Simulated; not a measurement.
# LiH: energies, forces and stress near the listed structure

How do energy, forces, pressure and gap of LiH change under random distortions, further strains and shifts, swapped elements, other functionals? Each case is one self-consistent run.

Computed with an electronic-structure code (DFT PBEsol, scalar-relativistic, plane waves, PAW, unless a step's input says otherwise).

1 further run of the same task is left out (set aside as unsound or not needed).

## (1) The system as given

It takes space group Fm-3m (No. 225, cubic). Conventional cell: a = 4.065 Å, b = 4.065 Å, c = 4.065 Å, α = 90.00°, β = 90.00°, γ = 90.00°. Li (site symmetry m-3m) is surrounded by 6 H at 2.03 Å. Around H (site symmetry m-3m) lie 6 Li at 2.03 Å.

As a file:

```
Li H
1.0
     0.00000    2.03250    2.03250
     2.03250    0.00000    2.03250
     2.03250    2.03250    0.00000
Li H
1 1
Direct
  0.00000 0.00000 0.00000
  0.50000 0.50000 0.50000
```

The structure comes from the Crystallography Open Database.

## (2) Substitution of an element, cell strained: Li → Na, first probe

Against the listed cell: Na takes all sites of Li, and lengths are scaled by 1.143 as a first guess of the size; strain xx, yy, zz, yz, xz, xy = -3.3, -3.3, -3.3, +0.0, +0.0, +0.0 %.

The input, input.yaml:

```yaml
crystal:
  lattice:
    - [0.0, 2.2467278776, 2.2467278776]
    - [2.2467278776, 0.0, 2.2467278776]
    - [2.2467278776, 2.2467278776, 0.0]
  atoms:
    - { symbol: Na, position: [0.0, 0.0, 0.0] }
    - { symbol: H, position: [0.5, 0.5, 0.5] }
basis:
  ecutwfc: 420
kpoints:
  mp_grid: { grid: [8, 8, 8] }
hamiltonian:
  xc: pbesol
scf:
  occupations: { method: gaussian, width: 0.1 }
output:
  forces: true
  stress: true
  eigenvalues: true
```

Command:

```console
dft run input.yaml --threads 1 --pin off --max-ram 1331MiB --backend cpu --events-out ev --progress --plain --runs-dir out
```

Output (excerpt; [...] marks lines left out):

```text
[...]
SCF converged after 6 iterations
Free energy (F): -1491.824927 eV
[...]
E sigma→0 (E₀):  -1491.824927 eV
Fermi energy:    4.067058 eV
[...]
--- Forces (eV/Å), atoms counted from 1 ---
  atom   1  Na    -0.00000000     0.00000000     0.00000000
  atom   2  H      0.00000000     0.00000000     0.00000000
[...]
--- Stress (GPa, compression-positive) ---
        6.635643       0.000000      -0.000000
        0.000000       6.635643      -0.000000
        0.000000      -0.000000       6.635643
  P = ⅓ Tr σ = 6.6356 GPa (66.356 kbar)
--- Band table (eV; the first three rows and the last of 29) ---
  k-point 0: bands = ["-47.5678", "-19.5765", "-19.5765", "-19.5765", "-2.2604", "14.6103", "19.1516", "19.1516", "19.1516"]
[...]
```

Wall time 1.4 s (1 thread of an x86-64 CPU, shared host); peak memory 0.28 GiB.

## (3) Substitution of an element, cell strained: Li → Na

input.yaml, as its differences from that of step 2:

```diff
@@ -11,3 +11,3 @@
 kpoints:
-  mp_grid: { grid: [8, 8, 8] }
+  mp_grid: { grid: [10, 10, 10] }
 hamiltonian:
@@ -15,3 +15,3 @@
 scf:
-  occupations: { method: gaussian, width: 0.1 }
+  occupations: { method: gaussian, width: 0.02 }
 output:
@@ -20 +20,2 @@
   eigenvalues: true
+  populations: true
```

Command:

```console
dft run input.yaml --threads 1 --pin off --max-ram 1331MiB --backend cpu --events-out ev --progress --plain --runs-dir out
```

Output (excerpt; [...] marks lines left out):

```text
Warning: RAYON_NUM_THREADS=1 ignored (pool sized by the plan → 1); use --threads N
[...]
Pseudopotentials: kind: paw
Pseudopotential: Na, paw, valence charge 9, recommended cutoff 420 eV (normal), Na.paw
Pseudopotential: H, paw, valence charge 1, recommended cutoff 420 eV (normal), H.paw
Functional definition: PBEsol
[...]
Crystal: 2 atoms, lattice volume = 22.682 Å³
Basis set: ecut = 420 eV, 459 PW (Γ), exchange–correlation on 48×48×48 points (8 copies of the dense FFT grid, shifted against one another)
Bands: 9, of which v1, the nominal top of the filled ones, is band 5 counted from 1 (4 counted from 0)
Symmetry: 48 space group operations
Space group: Fm-3m (ITA 225), of the structure as read, at distance tolerance 2.8e-5 Å
k-points: 47 of 1000
[...]
SCF iter   1: F=—  HF=-1491.828218 eV  |F-HF|=—  |Δ(HF+E_count)|=         —  Δρ=6.89e-3  dr2=8.63e-3  ethr=1.77e-3  ⟨swp⟩=6.0  Hψ=2870  notcnv=0
[...]
SCF iter   6: F=-1491.824921 eV  HF=-1491.824921 eV  |F-HF|=1.68e-10  |Δ(HF+E_count)|=   1.75e-9  Δρ=1.17e-6  dr2=1.33e-10  ethr=1.76e-11  ⟨swp⟩=1.0  Hψ=1269  notcnv=0
[...]
SCF converged after 6 iterations
Free energy (F): -1491.824921 eV
[...]
E sigma→0 (E₀):  -1491.824921 eV
Fermi energy:    4.054371 eV
[...]
--- Forces (eV/Å), atoms counted from 1 ---
  atom   1  Na    -0.00000000    -0.00000000    -0.00000000
  atom   2  H      0.00000000    -0.00000000     0.00000000
[...]
--- Stress (GPa, compression-positive) ---
        6.636624      -0.000000      -0.000000
       -0.000000       6.636624      -0.000000
        0.000000       0.000000       6.636624
  P = ⅓ Tr σ = 6.6366 GPa (66.366 kbar)
--- Band table (eV; the first three rows and the last of 47) ---
  k-point 0: bands = ["-47.5678", "-19.5765", "-19.5765", "-19.5765", "-2.2604", "14.6103", "19.1516", "19.1516", "19.1516"]
[...]
--- Löwdin populations: 2 sites ---
  site symbol       q [e]
     0     Na      8.4012
     1      H      1.5756
  spilling = 0.002321 (of n_electrons = 10.000000)
```

It took 2.3 s on 1 thread of an x86-64 CPU, shared host; peak memory 0.29 GiB.

Site by site:

| atom | Löwdin electrons |
| --- | --- |
| Na1 | 8.40 |
| H2 | 1.58 |

## (4) A distortion of lower symmetry

Against the listed cell: strain xx, yy, zz, yz, xz, xy = +0.8, +5.1, +5.1, +6.0, +0.5, -0.5 %; atoms moved by 0.25 Å root mean square, at most 0.25 Å.

The input, input.yaml:

```yaml
crystal:
  lattice:
    - [0.0, 2.257233525, 2.257233525]
    - [2.06026395, 0.111116775, 2.14611675]
    - [2.0385975, 2.1244503, 0.132783225]
  atoms:
    - { symbol: Li, position: [0.0869750038, 0.0, 0.0] }
    - { symbol: H, position: [0.4130249962, 0.5, 0.5] }
basis:
  ecutwfc: 420
kpoints:
  mp_grid: { grid: [10, 10, 10] }
hamiltonian:
  xc: pbesol
scf:
  occupations: { method: gaussian, width: 0.02 }
output:
  forces: true
  stress: true
  eigenvalues: true
```

Command:

```console
dft run input.yaml --threads 1 --pin off --max-ram 1331MiB --backend cpu --events-out ev --progress --plain --runs-dir out
```

Output (excerpt; [...] marks lines left out):

```text
Warning: RAYON_NUM_THREADS=1 ignored (pool sized by the plan → 1); use --threads N
[...]
Pseudopotentials: kind: paw
Pseudopotential: Li, paw, valence charge 3, recommended cutoff 420 eV (normal), Li.paw
Pseudopotential: H, paw, valence charge 1, recommended cutoff 420 eV (normal), H.paw
Functional definition: PBEsol
[...]
Crystal: 2 atoms, lattice volume = 18.626 Å³
Basis set: ecut = 420 eV, 351 PW (Γ), exchange–correlation on 48×40×40 points (8 copies of the dense FFT grid, shifted against one another)
Bands: 6, of which v1, the nominal top of the filled ones, is band 2 counted from 1 (1 counted from 0)
Symmetry: 2 space group operations
Space group: C2 (ITA 5), of the structure as read, at distance tolerance 2.7e-5 Å
k-points: 282 of 1000 (time reversal used)
[...]
SCF iter   1: F=—  HF=-219.329690 eV  |F-HF|=—  |Δ(HF+E_count)|=         —  Δρ=7.70e-3  dr2=8.58e-3  ethr=1.77e-3  ⟨swp⟩=5.1  Hψ=13565  notcnv=0
[...]
SCF iter   6: F=-219.326244 eV  HF=-219.326244 eV  |F-HF|=5.37e-12  |Δ(HF+E_count)|=  1.06e-10  Δρ=2.74e-7  dr2=8.02e-12  ethr=3.41e-11  ⟨swp⟩=1.2  Hψ=4541  notcnv=0
[...]
SCF converged after 6 iterations
Free energy (F): -219.326244 eV
[...]
E sigma→0 (E₀):  -219.326244 eV
Fermi energy:    1.702520 eV
[...]
--- Forces (eV/Å), atoms counted from 1 ---
  atom   1  Li    -0.00000000    -0.33144059    -0.33144059
  atom   2  H      0.00000000     0.33144139     0.33144139
[...]
--- Stress (GPa, compression-positive) ---
       -5.806317       0.336122      -0.336122
        0.336122       1.037179      -4.322572
       -0.336122      -4.322572       1.037179
  P = ⅓ Tr σ = -1.2440 GPa (-12.440 kbar)
--- Band table (eV; the first three rows and the last of 282) ---
  k-point 0: bands = ["-43.7070", "-4.8679", "12.0035", "16.1651", "17.5770", "18.5261"]
[...]
```

It took 7.1 s on 1 thread of an x86-64 CPU, shared host; peak memory 0.34 GiB.

## (5) A change within the space group

What differs from the listed cell: strain xx, yy, zz, yz, xz, xy = -3.8, -3.8, -3.8, +0.0, +0.0, +0.0 %.

The input, input.yaml:

```yaml
crystal:
  lattice:
    - [0.0, 1.956098325, 1.956098325]
    - [1.956098325, 0.0, 1.956098325]
    - [1.956098325, 1.956098325, 0.0]
  atoms:
    - { symbol: Li, position: [0.0, 0.0, 0.0] }
    - { symbol: H, position: [0.5, 0.5, 0.5] }
basis:
  ecutwfc: 420
kpoints:
  mp_grid: { grid: [10, 10, 10] }
hamiltonian:
  xc: pbesol
scf:
  occupations: { method: gaussian, width: 0.02 }
output:
  forces: true
  stress: true
  eigenvalues: true
```

Command:

```console
dft run input.yaml --threads 1 --pin off --max-ram 1331MiB --backend cpu --events-out ev --progress --plain --runs-dir out
```

Output (excerpt; [...] marks lines left out):

```text
Warning: RAYON_NUM_THREADS=1 ignored (pool sized by the plan → 1); use --threads N
[...]
Pseudopotentials: kind: paw
Pseudopotential: Li, paw, valence charge 3, recommended cutoff 420 eV (normal), Li.paw
Pseudopotential: H, paw, valence charge 1, recommended cutoff 420 eV (normal), H.paw
Functional definition: PBEsol
[...]
Crystal: 2 atoms, lattice volume = 14.969 Å³
Basis set: ecut = 420 eV, 283 PW (Γ), exchange–correlation on 40×40×40 points (8 copies of the dense FFT grid, shifted against one another)
Bands: 6, of which v1, the nominal top of the filled ones, is band 2 counted from 1 (1 counted from 0)
Symmetry: 48 space group operations
Space group: Fm-3m (ITA 225), of the structure as read, at distance tolerance 2.5e-5 Å
k-points: 47 of 1000
[...]
SCF iter   1: F=—  HF=-219.501012 eV  |F-HF|=—  |Δ(HF+E_count)|=         —  Δρ=7.96e-3  dr2=6.20e-3  ethr=1.77e-3  ⟨swp⟩=5.2  Hψ=2283  notcnv=0
[...]
SCF iter   6: F=-219.498221 eV  HF=-219.498221 eV  |F-HF|=9.09e-13  |Δ(HF+E_count)|=  2.48e-10  Δρ=2.42e-7  dr2=4.84e-12  ethr=4.13e-11  ⟨swp⟩=1.6  Hψ=789  notcnv=0
[...]
SCF converged after 6 iterations
Free energy (F): -219.498221 eV
[...]
E sigma→0 (E₀):  -219.498221 eV
Fermi energy:    2.544795 eV
[...]
--- Forces (eV/Å), atoms counted from 1 ---
  atom   1  Li    -0.00000000     0.00000000     0.00000000
  atom   2  H      0.00000000    -0.00000000    -0.00000000
[...]
--- Stress (GPa, compression-positive) ---
        2.077418       0.000000       0.000000
       -0.000000       2.077418      -0.000000
       -0.000000       0.000000       2.077418
  P = ⅓ Tr σ = 2.0774 GPa (20.774 kbar)
--- Band table (eV; the first three rows and the last of 47) ---
  k-point 0: bands = ["-42.4618", "-4.6225", "18.2724", "19.7155", "19.7155", "19.7155"]
[...]
```

It took 1.2 s on 1 thread of an x86-64 CPU, shared host; peak memory 0.27 GiB.

## (6) Another functional, on a distorted cell: PBE

What differs from the listed cell: strain xx, yy, zz, yz, xz, xy = -3.5, -3.5, -3.5, +0.0, +0.0, +0.0 %.

input.yaml, as its differences from that of step 5:

```diff
@@ -2,5 +2,5 @@
   lattice:
-    - [0.0, 1.956098325, 1.956098325]
-    - [1.956098325, 0.0, 1.956098325]
-    - [1.956098325, 1.956098325, 0.0]
+    - [0.0, 1.9618503, 1.9618503]
+    - [1.9618503, 0.0, 1.9618503]
+    - [1.9618503, 1.9618503, 0.0]
   atoms:
@@ -13,3 +13,3 @@
 hamiltonian:
-  xc: pbesol
+  xc: pbe
 scf:
```

Command:

```console
dft run input.yaml --threads 1 --pin off --max-ram 1331MiB --backend cpu --events-out ev --progress --plain --runs-dir out
```

Output (excerpt; [...] marks lines left out):

```text
Warning: RAYON_NUM_THREADS=1 ignored (pool sized by the plan → 1); use --threads N
[...]
Pseudopotentials: kind: paw
Pseudopotential: Li, paw, valence charge 3, recommended cutoff 420 eV (normal), Li.paw
Pseudopotential: H, paw, valence charge 1, recommended cutoff 420 eV (normal), H.paw
Functional definition: PBE
[...]
Crystal: 2 atoms, lattice volume = 15.102 Å³
Basis set: ecut = 420 eV, 283 PW (Γ), exchange–correlation on 40×40×40 points (8 copies of the dense FFT grid, shifted against one another)
Bands: 6, of which v1, the nominal top of the filled ones, is band 2 counted from 1 (1 counted from 0)
Symmetry: 48 space group operations
Space group: Fm-3m (ITA 225), of the structure as read, at distance tolerance 2.5e-5 Å
k-points: 47 of 1000
[...]
SCF iter   1: F=—  HF=-221.384219 eV  |F-HF|=—  |Δ(HF+E_count)|=         —  Δρ=9.90e-4  dr2=6.29e-5  ethr=1.77e-3  ⟨swp⟩=5.3  Hψ=2302  notcnv=0
[...]
SCF iter   6: F=-221.384295 eV  HF=-221.384295 eV  |F-HF|=1.99e-13  |Δ(HF+E_count)|=  2.81e-11  Δρ=4.34e-8  dr2=2.32e-13  ethr=2.35e-12  ⟨swp⟩=1.0  Hψ=751  notcnv=0
[...]
SCF converged after 6 iterations
Free energy (F): -221.384295 eV
[...]
E sigma→0 (E₀):  -221.384295 eV
Fermi energy:    2.556326 eV
[...]
--- Forces (eV/Å), atoms counted from 1 ---
  atom   1  Li    -0.00000000     0.00000000     0.00000000
  atom   2  H      0.00000000    -0.00000000    -0.00000000
[...]
--- Stress (GPa, compression-positive) ---
        2.542666       0.000000       0.000000
        0.000000       2.542666       0.000000
        0.000000       0.000000       2.542666
  P = ⅓ Tr σ = 2.5427 GPa (25.427 kbar)
--- Band table (eV; the first three rows and the last of 47) ---
  k-point 0: bands = ["-43.1255", "-4.5962", "18.0306", "19.6380", "19.6380", "19.6380"]
[...]
```

It took 1.4 s on 1 thread of an x86-64 CPU, shared host; peak memory 0.27 GiB.

(Part 1 of 2 ends here.)
